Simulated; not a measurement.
# Al2O3: a test of stability by relaxation, part 3 of 4

This session takes Al2O3 and sets out to relax the cell and disturb the structure and relax it again.

DFT PBEsol, scalar-relativistic, plane waves, PAW.

### 4 Zero of the scan

The input, input.yaml:

```yaml
crystal:
  lattice:
    - [2.9885025275, 0.0, 0.0]
    - [-1.4942512638, 2.5881191081, 0.0]
    - [0.0, 0.0, 7.9726373128]
  atoms:
    - { symbol: Al, position: [0.0, 0.0, 0.290382802] }
    - { symbol: Al, position: [0.0, 0.0, 0.709617198] }
    - { symbol: O, position: [0.3333333333, 0.6666666667, 0.2158482616] }
    - { symbol: O, position: [0.6666666667, 0.3333333333, 0.7841517384] }
    - { symbol: O, position: [0.0, 0.0, 0.5] }
basis:
  ecutwfc: 420
kpoints:
  mp_grid: { grid: [12, 12, 4] }
hamiltonian:
  xc: pbesol
scf:
  occupations: { method: gaussian, width: 0.05 }
output:
  forces: true
  stress: true
  eigenvalues: true
```

Started as:

```console
> dft run input.yaml --threads 1 --pin off --max-ram 2560MiB --backend cpu --events-out ev --progress --plain --runs-dir out
```

The log of the run:

```text
Warning: RAYON_NUM_THREADS=1 ignored (pool sized by the plan → 1); use --threads N
Engine: dft, aarch64-unknown-linux-gnu
Pseudopotentials: kind: paw
Pseudopotential: Al, paw, valence charge 3, recommended cutoff 420 eV (normal), Al.paw
Pseudopotential: O, paw, valence charge 6, recommended cutoff 420 eV (normal), O.paw
Functional definition: PBEsol
  exchange = pbesol_x
  correlation = pbesol_c
Crystal: 5 atoms, lattice volume = 61.665 Å³
Basis set: ecut = 420 eV, 1167 PW (Γ), exchange–correlation on 40×40×108 points (8 copies of the dense FFT grid, shifted against one another)
Bands: 17, of which v1, the nominal top of the filled ones, is band 12 counted from 1 (11 counted from 0)
Symmetry: 12 space group operations
Space group: P-3m1 (ITA 164), of the structure as read, at distance tolerance 4.0e-5 Å
k-points: 69 of 576
Non-local potential: Al, projectors of the file, l = 0: 2, l = 1: 2, l = 2: 1
Non-local potential: O, projectors of the file, l = 0: 2, l = 1: 2, l = 2: 1
PAW form: soft (Blöchl's): semilocal exchange-correlation on the pseudo side does not see the compensation charge
PAW frozen core: Al, regenerated for the run's functional, and the local potential with it (the file was generated under x = pbe(κ = 0.804, μ = 0.2195149727645171), c = pbe(β = 0.06672455060314922))
PAW frozen core: O, regenerated for the run's functional, and the local potential with it (the file was generated under x = pbe(κ = 0.804, μ = 0.2195149727645171), c = pbe(β = 0.06672455060314922))
PAW one-centre angular grid: Al, 110 points (default); XC on 64 Gauss nodes
PAW one-centre angular grid: O, 110 points (default); XC on 64 Gauss nodes
Initial density: superposition of atomic densities (neutral atoms: chi_scale 0, normalization atom), corrected by the library's trained network
Initial wavefunctions: pseudopotential atomic-orbital guess
Functional: x = pbesol(κ = 0.804, μ = 0.12345679012345678), c = pbesol(β = 0.046)
SCF iter   1: F=—  HF=-2737.889930 eV  |F-HF|=—  |Δ(HF+E_count)|=         —  Δρ=1.37e-2  dr2=9.72e-2  ethr=1.77e-3  ⟨swp⟩=6.1  Hψ=7022  notcnv=0
preconditioner: auto → none  [insulator: Δε(μ)=2.312 eV  Ē_g=14.908 eV  σ=0.050 eV  W_gap=1.00  n_scr=4 (ndim 8)  ℏωp=23.2 eV  f_vac=0.112  D(μ)=0.00/eV (n_scr^D=0)  ε∞_Penn≈3.4]
SCF iter   2: F=—  HF=-2737.867802 eV  |F-HF|=—  |Δ(HF+E_count)|=   2.21e-2  Δρ=6.58e-3  dr2=1.76e-2  ethr=4.05e-4  ⟨swp⟩=2.1  Hψ=2676  notcnv=0  defer=69
SCF iter   3: F=—  HF=-2737.862661 eV  |F-HF|=—  |Δ(HF+E_count)|=   5.14e-3  Δρ=8.41e-4  dr2=2.39e-4  ethr=7.31e-5  ⟨swp⟩=2.0  Hψ=1998  notcnv=0
automatic band count: iteration 3 solves 16 bands in place of 17: the levels show a gap, and the empty bands left out lie too high to hold charge; the band table lists the bands solved (type scf.n_extra_bands for more)
SCF iter   4: F=—  HF=-2737.862870 eV  |F-HF|=—  |Δ(HF+E_count)|=   2.10e-4  Δρ=2.07e-4  dr2=2.24e-5  ethr=9.95e-7  ⟨swp⟩=2.1  Hψ=1740  notcnv=0
SCF iter   5: F=—  HF=-2737.862604 eV  |F-HF|=—  |Δ(HF+E_count)|=   2.66e-4  Δρ=1.24e-4  dr2=7.12e-6  ethr=9.32e-8  ⟨swp⟩=2.0  Hψ=1835  notcnv=0
SCF iter   6: F=—  HF=-2737.862603 eV  |F-HF|=—  |Δ(HF+E_count)|=   1.14e-6  Δρ=3.16e-5  dr2=3.46e-7  ethr=2.96e-8  ⟨swp⟩=2.1  Hψ=1426  notcnv=0
SCF iter   7: F=-2737.862603 eV  HF=-2737.862603 eV  |F-HF|=4.58e-10  |Δ(HF+E_count)|=   1.14e-7  Δρ=4.90e-6  dr2=9.20e-9  ethr=4.17e-10  ⟨swp⟩=6.0  Hψ=5131  notcnv=0
SCF 1 converged in 7 iterations: F = -2737.862603 eV  dr2 = 9.20e-9
SCF converged after 7 iterations
Free energy (F): -2737.862603 eV
Harris-Foulkes:  -2737.862603 eV  (|F-HF|=4.58e-10)
Internal energy: -2737.862603 eV  (E = F + TS)
E sigma→0 (E₀):  -2737.862603 eV
Fermi energy:    5.730359 eV
--- Per-component energies (eV) ---
  E_band       = -70.382335
  E_kinetic    = 581.762487
  E_local      = -1471.992999  (includes V_loc(G=0)·N_el)
  E_nonlocal   = 165.182167
  E_hartree    = 556.505059
  E_xc         = -299.502462
  E_vxc        = -341.460848  (∫ρ·V_xc dr)
  E_paw        = -1368.871149  (= ΣΔE_a)
  E_vpaw       = -116.889091  (= ΣTr[D̂ρ^β])
  E_aug_tail   = 0.007569  (compensation charges beyond the density's cutoff)
  E_ewald      = -901.097417
  E_core_change = 0.144142  (= ΣΔE_core)
  E_smearing   = -0.000000  (= −TS)
  E_closure    = 0.000000  (closes the sum)
  Σ components = -2737.862603   (vs F -2737.862603, Δ=0.00e0)
--- Forces (eV/Å), atoms counted from 1 ---
  atom   1  Al    -0.00000000    -0.00000000    -0.00065352
  atom   2  Al     0.00000000     0.00000000     0.00065352
  atom   3  O      0.00000000     0.00000000    -0.00076397
  atom   4  O     -0.00000000    -0.00000000     0.00076397
  atom   5  O      0.00000000    -0.00000000     0.00000000
  max |Σ_I F_I| component: 1.85e-17 eV/Å
--- Stress (GPa, compression-positive) ---
        0.003471       0.000000       0.000000
        0.000000       0.003471      -0.000000
        0.000000      -0.000000       0.048348
  P = ⅓ Tr σ = 0.0184 GPa (0.184 kbar)
--- Band table (eV; the first three rows and the last of 69) ---
  k-point 0: bands = ["-15.1076", "-14.9600", "-12.3310", "-1.4898", "0.0966", "0.7775", "0.7775", "0.7782", "0.7782", "1.9656", "4.5299", "4.5299", "6.9287", "8.7397", "11.6044", "14.1583"]
  k-point 1: bands = ["-15.0946", "-14.9745", "-12.3288", "-1.5602", "0.3134", "0.7739", "0.7739", "0.7819", "0.7819", "1.7638", "4.5298", "4.5298", "7.1879", "8.4402", "11.9039", "13.4518"]
  k-point 2: bands = ["-15.0773", "-14.9932", "-12.3266", "-1.6220", "0.5893", "0.7724", "0.7724", "0.7836", "0.7836", "1.4973", "4.5298", "4.5298", "7.7606", "7.8363", "12.5888", "12.5992"]
  k-point 68: bands = ["-14.0020", "-14.0020", "-11.8031", "-2.0546", "-1.7285", "-1.7285", "-1.5173", "0.9053", "0.9960", "0.9960", "2.9843", "2.9843", "11.2109", "11.2109", "12.6011", "14.5520"]
```

Wall time 3.6 s (1 thread of Arm Neoverse V2, shared host); peak memory 0.33 GiB.

The reference gives a free energy of -2737.8626 eV, pressure 0.02 GPa, largest force 0.001 eV/Å and gap on the mesh 2.40 eV.

### 5 Breaking the symmetry

Cell sheared at random, sigma 0.01, atoms nudged by 0.01 Å. Displacements in the unstrained cell, with the mean shift removed:

| atom | ux (Å) | uy (Å) | uz (Å) |
| --- | --- | --- | --- |
| Al1 | 0.006 | -0.007 | -0.008 |
| Al2 | -0.009 | 0.012 | 0.003 |
| O3 | -0.005 | 0.004 | 0.003 |
| O4 | 0.007 | -0.002 | -0.018 |
| O5 | 0.001 | -0.008 | 0.019 |

Strain (xx, yy, zz, yz, xz, xy; engineering shear): (0.0112, 0.0015, -0.0127, 0.0061, -0.0054, -0.0009).

### 6 The disturbed cell, one point

The input, input.yaml:

```yaml
crystal:
  lattice:
    - [3.0218550261, -0.0013115063, -0.0080609397]
    - [-1.5120633108, 2.5926808893, 0.0119696037]
    - [-0.021504733, 0.0244563066, 7.871628095]
  atoms:
    - { symbol: Al, position: [0.000613348, -0.0025874941, 0.2893498404] }
    - { symbol: Al, position: [-0.0005468804, 0.0048252477, 0.7100144367] }
    - { symbol: O, position: [0.3325513393, 0.6682208127, 0.2162767365] }
    - { symbol: O, position: [0.6687744717, 0.3326583559, 0.7819186125] }
    - { symbol: O, position: [-0.0013922785, -0.0031169221, 0.5024403739] }
basis:
  ecutwfc: 420
kpoints:
  mp_grid: { grid: [12, 12, 4] }
hamiltonian:
  xc: pbesol
scf:
  occupations: { method: gaussian, width: 0.05 }
output:
  forces: true
  stress: true
  eigenvalues: true
```

Started as:

```console
> dft run input.yaml --threads 1 --pin off --max-ram 2560MiB --backend cpu --events-out ev --progress --plain --runs-dir out
```

The log of the run, cut to the lines that bear on the results:

```text
Warning: RAYON_NUM_THREADS=1 ignored (pool sized by the plan → 1); use --threads N
[...]
[... 4 set-up lines as earlier in the session ...]
[...]
Crystal: 5 atoms, lattice volume = 61.655 Å³
[...]
  atom   5  O      0.01119558    -0.00984834    -1.45470221
[...]
--- Stress (GPa, compression-positive) ---
       -2.502546      -0.210985      -0.379916
       -0.210987      -0.760005      -0.048246
       -0.379915      -0.048237       5.673453
  P = ⅓ Tr σ = 0.8036 GPa (8.036 kbar)
--- Band table (eV; the first three rows and the last of 292) ---
  k-point 0: bands = ["-15.0770", "-14.8388", "-12.3371", "-1.4134", "0.1897", "0.6418", "0.7192", "0.8075", "0.9106", "2.0418", "4.4246", "4.4613", "6.8887", "8.7176", "11.6425", "14.2225"]
[...]
```

It took 27 s on 1 thread of Arm Neoverse V2, shared host; peak memory 0.56 GiB.

(Part 3 of 4 ends here.)
